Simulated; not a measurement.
# LiNbO2: a test of stability by relaxation, part 2 of 2

Aim: for LiNbO2, disturb the structure and relax it again.

DFT r2SCAN, scalar-relativistic, plane waves, PAW. Earlier steps stand in the parts before.

**5. Relaxation of the disturbed structure**

input.yaml

```yaml
crystal:
  lattice:
    - [-2.9534663965, 0.0275355702, 0.040830059]
    - [-0.0476930066, 4.6478940228, -0.0316694275]
    - [1.6473322642, -2.2719966553, -10.2856194136]
  atoms:
    - { symbol: Li, position: [0.556754845, 0.4803928475, 1.0166931229] }
    - { symbol: Li, position: [-0.0262397838, 0.0278124483, 1.0199040946] }
    - { symbol: Li, position: [0.1332737065, 0.2431059702, 0.4651297626] }
    - { symbol: Li, position: [0.7620077543, 0.7765392192, 0.4853059703] }
    - { symbol: Nb, position: [0.6859385046, 0.9152100231, 0.2323282445] }
    - { symbol: Nb, position: [0.1239514269, 0.4748814521, 0.2571674672] }
    - { symbol: Nb, position: [0.3535933331, 0.0152771929, 0.7470839407] }
    - { symbol: Nb, position: [0.887046324, 0.5322164799, 0.737257787] }
    - { symbol: O, position: [0.980072609, 0.2659608822, 0.8988704267] }
    - { symbol: O, position: [0.4073612474, 0.7576341461, 0.8643948151] }
    - { symbol: O, position: [0.1335900873, 0.7935387215, 0.3808593135] }
    - { symbol: O, position: [0.6461842976, 0.4098142375, 0.3606572126] }
    - { symbol: O, position: [0.7886717882, 0.1385722231, 0.6345135954] }
    - { symbol: O, position: [0.3204125079, 0.7052043217, 0.6428105924] }
    - { symbol: O, position: [0.1922586016, 0.7399268764, 0.1156824552] }
    - { symbol: O, position: [0.5551227502, 0.2239129581, 0.1413411992] }
basis:
  ecutwfc: 500
kpoints:
  mp_grid: { grid: [8, 8, 8] }
hamiltonian:
  xc: r2scan
scf:
  occupations: { method: gaussian, width: 0.05 }
output:
  forces: true
  stress: true
  eigenvalues: true
relax:
  adjacent_minimum: "off"
  f_tol: 0.01
  max_steps: 80
  cell: { stress_tol: 0.1 }
```

Command:

```console
> dft run input.yaml --threads 2 --pin off --max-ram 5120MiB --backend cpu --events-out ev --progress --plain --runs-dir out
```

The program printed:

```text
Warning: RAYON_NUM_THREADS=2 ignored (pool sized by the plan → 2); use --threads N
Engine: dft, x86_64-unknown-linux-gnu
Pseudopotentials: kind: paw
Pseudopotential: Li, paw, valence charge 3, recommended cutoff 500 eV (meta_gga), Li.paw
Pseudopotential: Nb, paw, valence charge 13, recommended cutoff 500 eV (meta_gga), Nb.paw
Pseudopotential: O, paw, valence charge 6, recommended cutoff 500 eV (meta_gga), O.paw
Functional definition: r2SCAN
  parameter k0 = 0.174
  parameter k1 = 0.065
  parameter a1 = 4.9479
  exchange = r2scan_x(k0 = k0, k1 = k1, a1 = a1)
  correlation = r2scan_c
Crystal: 16 atoms, lattice volume = 141.084 Å³
Basis set: ecut = 500 eV, 3595 PW (Γ), exchange–correlation on 96×144×320 points (64 copies of the dense FFT grid, shifted against one another)
Bands: 72, of which v1, the nominal top of the filled ones, is band 56 counted from 1 (55 counted from 0)
Symmetry: 1 space group operations
Space group: P1 (ITA 1), of the structure as read, at distance tolerance 5.2e-5 Å
k-points: 260 of 512 (time reversal used)
Non-local potential: Li, projectors of the file, l = 0: 3, l = 1: 2, l = 2: 1
Non-local potential: Nb, projectors of the file, l = 0: 3, l = 1: 2, l = 2: 2, l = 3: 1
Non-local potential: O, projectors of the file, l = 0: 2, l = 1: 2, l = 2: 1
PAW form: soft (Blöchl's): semilocal exchange-correlation on the pseudo side does not see the compensation charge
PAW frozen core: Nb, regenerated for the run's functional (the file was generated under x = pbe(κ = 0.804, μ = 0.2195149727645171), c = pbe(β = 0.06672455060314922))
PAW frozen core: O, regenerated for the run's functional (the file was generated under x = pbe(κ = 0.804, μ = 0.2195149727645171), c = pbe(β = 0.06672455060314922))
PAW one-centre angular grid: Li, 302 points (default); XC on 327 of its mesh's 2665 points in the sphere
PAW one-centre angular grid: Nb, 590 points (default); XC on 160 Gauss nodes
PAW one-centre angular grid: O, 302 points (default); XC on 160 Gauss nodes
Initial density: superposition of atomic densities (neutral atoms: chi_scale 0, normalization atom), corrected by the library's trained network
Initial wavefunctions: pseudopotential atomic-orbital guess
Functional: x = r2scan, c = r2scan; τ floored in thin density (d = 2e-4 eV/Å³)
SCF iter   1: F=—  HF=-23630.305176 eV  |F-HF|=—  |Δ(HF+E_count)|=         —  Δρ=2.05e-2  dr2=1.07e0  dr2_τ=1.25e0  ethr=1.77e-3  ⟨swp⟩=6.0  Hψ=70648  notcnv=0  defer=610
preconditioner: auto → Kerker (q_TF=auto, 2.625 Å⁻¹)  [metal: Δε(μ)=0.028 eV  Ē_g=13.382 eV  σ=0.050 eV  W_gap=0.30  n_scr=44 (ndim 8)  ℏωp=26.5 eV  f_vac=0.001  D(μ)=1.63/eV (n_scr^D=8)]
SCF iter   2: F=—  HF=-23630.810424 eV  |F-HF|=—  |Δ(HF+E_count)|=   5.05e-1  Δρ=1.13e-2  dr2=3.85e-1  dr2_τ=1.34e-2  ethr=9.54e-4  ⟨swp⟩=2.2  Hψ=24909  notcnv=0  defer=2590
SCF iter   3: F=—  HF=-23630.806371 eV  |F-HF|=—  |Δ(HF+E_count)|=   4.05e-3  Δρ=3.17e-3  dr2=6.69e-2  dr2_τ=2.32e-3  ethr=3.44e-4  ⟨swp⟩=2.0  Hψ=18403  notcnv=0  defer=2590
SCF iter   4: F=—  HF=-23630.802498 eV  |F-HF|=—  |Δ(HF+E_count)|=   3.87e-3  Δρ=1.98e-3  dr2=3.25e-2  dr2_τ=9.08e-4  ethr=5.97e-5  ⟨swp⟩=1.4  Hψ=21806  notcnv=0  defer=2477
SCF iter   5: F=—  HF=-23630.799242 eV  |F-HF|=—  |Δ(HF+E_count)|=   3.26e-3  Δρ=1.35e-3  dr2=8.90e-3  dr2_τ=2.67e-4  ethr=2.90e-5  ⟨swp⟩=2.2  Hψ=21835  notcnv=0  defer=2477
SCF iter   6: F=—  HF=-23630.798115 eV  |F-HF|=—  |Δ(HF+E_count)|=   1.13e-3  Δρ=5.87e-4  dr2=2.47e-3  dr2_τ=5.12e-5  ethr=7.94e-6  ⟨swp⟩=2.1  Hψ=23720  notcnv=0  defer=2477
SCF iter   7: F=—  HF=-23630.797996 eV  |F-HF|=—  |Δ(HF+E_count)|=   1.19e-4  Δρ=3.33e-4  dr2=7.83e-4  dr2_τ=2.34e-5  ethr=2.20e-6  ⟨swp⟩=2.1  Hψ=19087  notcnv=0  defer=2477
SCF iter   8: F=—  HF=-23630.797906 eV  |F-HF|=—  |Δ(HF+E_count)|=   9.03e-5  Δρ=1.98e-4  dr2=4.10e-4  dr2_τ=1.10e-5  ethr=6.99e-7  ⟨swp⟩=2.0  Hψ=23545  notcnv=0  defer=2477
SCF iter   9: F=—  HF=-23630.797874 eV  |F-HF|=—  |Δ(HF+E_count)|=   3.16e-5  Δρ=1.18e-4  dr2=4.32e-5  dr2_τ=2.86e-6  ethr=3.66e-7  ⟨swp⟩=2.1  Hψ=19096  notcnv=0  defer=2477
SCF iter  10: F=—  HF=-23630.797957 eV  |F-HF|=—  |Δ(HF+E_count)|=   8.25e-5  Δρ=5.93e-5  dr2=1.14e-5  dr2_τ=6.76e-7  ethr=3.85e-8  ⟨swp⟩=2.0  Hψ=24712  notcnv=0  defer=2482
SCF iter  11: F=—  HF=-23630.797956 eV  |F-HF|=—  |Δ(HF+E_count)|=   8.79e-7  Δρ=2.32e-5  dr2=8.94e-7  dr2_τ=1.36e-7  ethr=1.02e-8  ⟨swp⟩=2.0  Hψ=23771  notcnv=0  defer=2489
SCF iter  12: F=—  HF=-23630.797956 eV  |F-HF|=—  |Δ(HF+E_count)|=   1.77e-8  Δρ=9.52e-6  dr2=2.04e-7  dr2_τ=1.68e-8  ethr=7.99e-10  ⟨swp⟩=2.0  Hψ=23716  notcnv=0  defer=2490
SCF iter  13: F=-23630.797956 eV  HF=-23630.797956 eV  |F-HF|=1.30e-8  |Δ(HF+E_count)|=   5.34e-9  Δρ=3.88e-6  dr2=2.51e-8  dr2_τ=2.82e-9  ethr=8.93e-11  ⟨swp⟩=11.2  Hψ=82015  notcnv=0
SCF 1 converged in 13 iterations: F = -23630.797956 eV  dr2 = 2.51e-8
relax step   1: F+E_penalty+E_count = -23630.79795593 eV  Δ(F+E_penalty+E_count) = +0.000e0 eV  max|allowed force component| = 1.464e1 eV/Å  Δτ_max = 0.0000 Å  P = +60.229 GPa  Ω = 141.084 Å³  (13 SCF iters, dr2 threshold 1.00e-7 eV, accepted)
[... from here on, the SCF cycles and remarks between the steps are left out ...]
relax step   2: F+E_penalty+E_count = -23640.78467543 eV  Δ(F+E_penalty+E_count) = -9.987e0 eV  max|allowed force component| = 4.599e0 eV/Å  Δτ_max = 0.1770 Å  P = +14.105 GPa  Ω = 150.842 Å³  energy of the carried Pulay correction = -7.307e-3 eV  (9 SCF iters, dr2 threshold 1.60e-6 eV, accepted)
relax step   3: F+E_penalty+E_count = -23643.78034751 eV  Δ(F+E_penalty+E_count) = -2.996e0 eV  max|allowed force component| = 3.252e0 eV/Å  Δτ_max = 0.1959 Å  P = +3.180 GPa  Ω = 151.766 Å³  energy of the carried Pulay correction = -7.974e-3 eV  (9 SCF iters, dr2 threshold 1.60e-6 eV, accepted)
relax step   4: F+E_penalty+E_count = -23644.57681286 eV  Δ(F+E_penalty+E_count) = -7.965e-1 eV  max|allowed force component| = 8.293e-1 eV/Å  Δτ_max = 0.2000 Å  P = +1.724 GPa  Ω = 150.806 Å³  energy of the carried Pulay correction = -7.281e-3 eV  (8 SCF iters, dr2 threshold 1.60e-6 eV, accepted)
relax step   5: F+E_penalty+E_count = -23644.63146699 eV  Δ(F+E_penalty+E_count) = -5.465e-2 eV  max|allowed force component| = 5.202e-2 eV/Å  Δτ_max = 0.0411 Å  P = -0.029 GPa  Ω = 152.244 Å³  energy of the carried Pulay correction = -8.317e-3 eV  (7 SCF iters, dr2 threshold 1.60e-6 eV, accepted)
relax step   6: F+E_penalty+E_count = -23644.63212683 eV  Δ(F+E_penalty+E_count) = -6.598e-4 eV  max|allowed force component| = 5.136e-3 eV/Å  Δτ_max = 0.0086 Å  P = +0.013 GPa  Ω = 152.351 Å³  energy of the carried Pulay correction = -8.394e-3 eV  (6 SCF iters, dr2 threshold 1.99e-7 eV, accepted)
relax step   7: F+E_penalty+E_count = -23644.63993665 eV  Δ(F+E_penalty+E_count) = -7.810e-3 eV  max|allowed force component| = 5.337e-3 eV/Å  Δτ_max = 0.0000 Å  P = +0.023 GPa  Ω = 152.351 Å³  stress off target by 6.79e-2 GPa  SCF on the basis re-selected at this cell (its energy is not comparable with the rows above)  (7 SCF iters)
basis re-selected at this cell: Δ(F+E_penalty+E_count) = -7.810e-3 eV, ΔP = +0.009 GPa vs the last step (what re-selecting the basis moved, of the pressure what is left beyond the Pulay correction that the steps carried, after the strain that the cell walked since its last selection, with what the two solves' SCF thresholds leave and, on support functions, any second-order correction that the steps lacked; it is no measure of the basis error at this ecutwfc). The dense FFT grid was sized anew with the basis: this SCF ran on 24×40×80 points, the steps before it on 24×36×80, so part of this shift can come from that change (see relax.cell in the input reference). This SCF's stress stands 6.79e-2 GPa from its target on what of the cell is left free (relax.cell.stress_tol is 1.00e-1 GPa) and its largest allowed force component is 5.34e-3 eV/Å (relax.f_tol is 1.00e-2 eV/Å): within both
SCF converged after 7 iterations
Free energy (F): -23644.639937 eV
Harris-Foulkes:  -23644.639937 eV  (|F-HF|=2.98e-10)
Internal energy: -23644.639937 eV  (E = F + TS)
E sigma→0 (E₀):  -23644.639937 eV
Fermi energy:    14.293887 eV
--- Per-component energies (eV) ---
  E_band       = -751.467691
  E_kinetic    = 3093.431370
  E_local      = -6471.907428  (includes V_loc(G=0)·N_el)
  E_nonlocal   = 715.557187
  E_hartree    = 2224.520432
  E_xc         = -1319.439670
  E_vxc        = -1866.243956  (∫ρ·V_xc dr)
  E_paw        = -13725.581210  (= ΣΔE_a)
  E_vpaw       = -788.030830  (= ΣTr[D̂ρ^β])
  E_aug_tail   = 0.007628  (compensation charges beyond the density's cutoff)
  E_vtau       = 116.677645  (kinetic-family band-sum trace: ∫τ·v_τ [+ j·A + Jᵃ·Aᵃ] dr)
  E_ewald      = -8160.202995
  E_core_change = -1.025250  (= ΣΔE_core)
  E_smearing   = -0.000000  (= −TS)
  E_closure    = -0.000000  (closes the sum)
  Σ components = -23644.639937   (vs F -23644.639937, Δ=0.00e0)
--- Forces (eV/Å), atoms counted from 1 ---
  atom   1  Li    -0.00036034     0.00047456    -0.00087233
  atom   2  Li    -0.00071670     0.00028777     0.00003655
  atom   3  Li     0.00059067     0.00029812     0.00004652
  atom   4  Li     0.00068444    -0.00147736    -0.00092940
  atom   5  Nb    -0.00084944    -0.00078229     0.00297713
  atom   6  Nb     0.00096265    -0.00148091     0.00031472
  atom   7  Nb    -0.00031394     0.00124375    -0.00126920
  atom   8  Nb     0.00035010     0.00011383     0.00066409
  atom   9  O      0.00143401     0.00002137    -0.00316891
  atom  10  O      0.00127832     0.00062075    -0.00230884
  atom  11  O     -0.00267943     0.00105532    -0.00334074
  atom  12  O     -0.00099533     0.00085574    -0.00289337
  atom  13  O     -0.00216124    -0.00013114     0.00533833
  atom  14  O     -0.00055470    -0.00167528     0.00496737
  atom  15  O      0.00145124     0.00007212    -0.00233687
  atom  16  O      0.00188031     0.00052422     0.00278873
  max |Σ_I F_I| component: 2.06e-5 eV/Å
--- Stress (GPa, compression-positive) ---
        0.004239       0.012092       0.004575
        0.012092       0.065524      -0.003098
        0.004575      -0.003098      -0.001795
  P = ⅓ Tr σ = 0.0227 GPa (0.227 kbar)
--- Band table (eV; the first three rows and the last of 260) ---
  k-point 0: bands = ["-44.2484", "-44.2477", "-44.0422", "-44.0415", "-33.8505", "-33.8489", "-33.8248", "-33.8233", "-20.3937", "-20.3932", "-19.9072", "-19.9057", "-19.4896", "-19.4890", "-19.2441", "-19.2435", "-18.9438", "-18.9433", "-18.9431", "-18.9427", "-8.2423", "-8.0528", "-7.3417", "-7.3416", "-7.0321", "-7.0030", "-7.0028", "-6.7952", "5.1248", "5.6039", "5.6040", "6.0790", "6.1439", "6.1441", "7.0831", "7.0834", "7.4882", "7.4885", "7.9238", "8.0623", "8.0640", "8.1077", "8.1094", "8.6422", "8.6427", "8.7688", "8.7690", "8.8561", "8.8564", "8.9635", "8.9638", "9.5315", "12.2550", "12.2559", "12.9309", "13.3724", "15.2158", "15.2181", "15.3022", "15.3044", "16.7404", "16.7423", "16.7753", "16.7760", "16.8294", "16.8313", "16.9486", "16.9562", "17.1229", "17.1233", "17.8394", "17.8400"]
[... 3 lines left out ...]
--- Relaxed structure (6 steps of the walk, 6 accepted, 1 SCFs on fresh bases) ---
  F+E_penalty+E_count = -23644.63993665 eV   max|allowed force component| = 5.337e-3 eV/Å   (the final SCF, on the basis selected at the relaxed cell)
  cell:  # Å, volume = 152.3509 Å³
    - [-2.9033181727275656, 0.00010813725922494957, 6.759177103487363e-5]
    - [-0.00017748847296759646, 5.027896523959238, -4.313568575904647e-5]
    - [1.451960233580025, -2.5139320402726297, -10.436729929537531]
  atoms:
    - { symbol: Li, position: [0.49991441588359453, 0.49992628688304636, 0.9999763340360959] }
    - { symbol: Li, position: [-0.00014869407798956402, -7.2298534109283e-5, 1.0000033125039747] }
    - { symbol: Li, position: [0.25012705862994483, 0.2500588567119984, 0.500010397840568] }
    - { symbol: Li, position: [0.7501340706621786, 0.7501236315634673, 0.4999829359251767] }
    - { symbol: Nb, position: [0.624980603836164, 0.9583504090595522, 0.24999129609581805] }
    - { symbol: Nb, position: [0.12501846585100454, 0.45835372829933124, 0.24998742707904942] }
    - { symbol: Nb, position: [0.374987212590559, 0.04163952649974406, 0.7500137347332301] }
    - { symbol: Nb, position: [0.8750079461319953, 0.541652637120848, 0.7500174718113359] }
    - { symbol: O, position: [0.9384498976416638, 0.27170269579214307, 0.8768111278947575] }
    - { symbol: O, position: [0.4384562063271623, 0.7717036782757907, 0.8768182722418565] }
    - { symbol: O, position: [0.18832557506148406, 0.8550621366395259, 0.3767914541250058] }
    - { symbol: O, position: [0.6883989137310604, 0.3550695469384529, 0.37679305705501326] }
    - { symbol: O, position: [0.811509813976987, 0.1449318714148531, 0.6232210870490078] }
    - { symbol: O, position: [0.31157232263014034, 0.6449573553985981, 0.62322318644606] }
    - { symbol: O, position: [0.06160978210344526, 0.7282678291189282, 0.12316383357968269] }
    - { symbol: O, position: [0.561656408820607, 0.22827210861783118, 0.12319507148337121] }
```

It took 11 min on 2 threads of AMD EPYC 9R45 (Zen 5), shared host; peak memory 2.7 GiB.

Relaxation path:

| step | E - E(step 1) (eV/cell) | largest force component (eV/Å) | pressure (GPa) | volume (Å³) |
| --- | --- | --- | --- | --- |
| 1 | 0.0000 | 14.6431 | 60.23 | 141.08 |
| 2 | -9.9867 | 4.5994 | 14.11 | 150.84 |
| 3 | -12.9824 | 3.2522 | 3.18 | 151.77 |
| 4 | -13.7789 | 0.8293 | 1.72 | 150.81 |
| 5 | -13.8335 | 0.0520 | -0.03 | 152.24 |
| 6 | -13.8342 | 0.0051 | 0.01 | 152.35 |
| 7 | -13.8420 | 0.0053 | 0.02 | 152.35 |

Step 1 is the start. Step 7 repeats the geometry before it on a plane-wave basis chosen anew for that cell, so its energy need not be comparable with the rows above.

|  | before | after | change |
| --- | --- | --- | --- |
| a (Å) | 2.954 | 2.903 | -1.7 % |
| b (Å) | 4.648 | 5.028 | +8.2 % |
| c (Å) | 10.662 | 10.833 | +1.6 % |
| α (°) | 102.01 | 103.42 | +1.4 % |
| β (°) | 99.78 | 97.70 | -2.1 % |
| γ (°) | 88.88 | 90.00 | +1.3 % |
| volume (Å³/atom) | 8.82 | 9.52 | +8.0 % |
| shortest distance (Å) | 1.620 | 2.112 | +30.4 % |
| space group (0.01 Å) | P1 | P6_3/mmc | changed |

**6. Outcome**

The summary covers parts 1 to 2. Changes of volume or cell count from the first structure of part 1.

| quantity | value |
| --- | --- |
| cost of the disturbance | 865.1 meV/atom |
| end of the relaxation, from the reference | +0.0 meV/atom |
| final space group | P6_3/mmc (tolerance 0.05 Å; reference P6_3/mmc) |
| volume change | -0.00 % |

What this shows: It comes back to the reference (within 1.5 meV/atom), so the structure resists this disturbance. Spin polarisation is off in the runs that give these values; a magnetic solution could lie lower. Where forces pass 15 eV/Å atoms stand far too close, the PAW spheres overlap strongly and those numbers are rough.
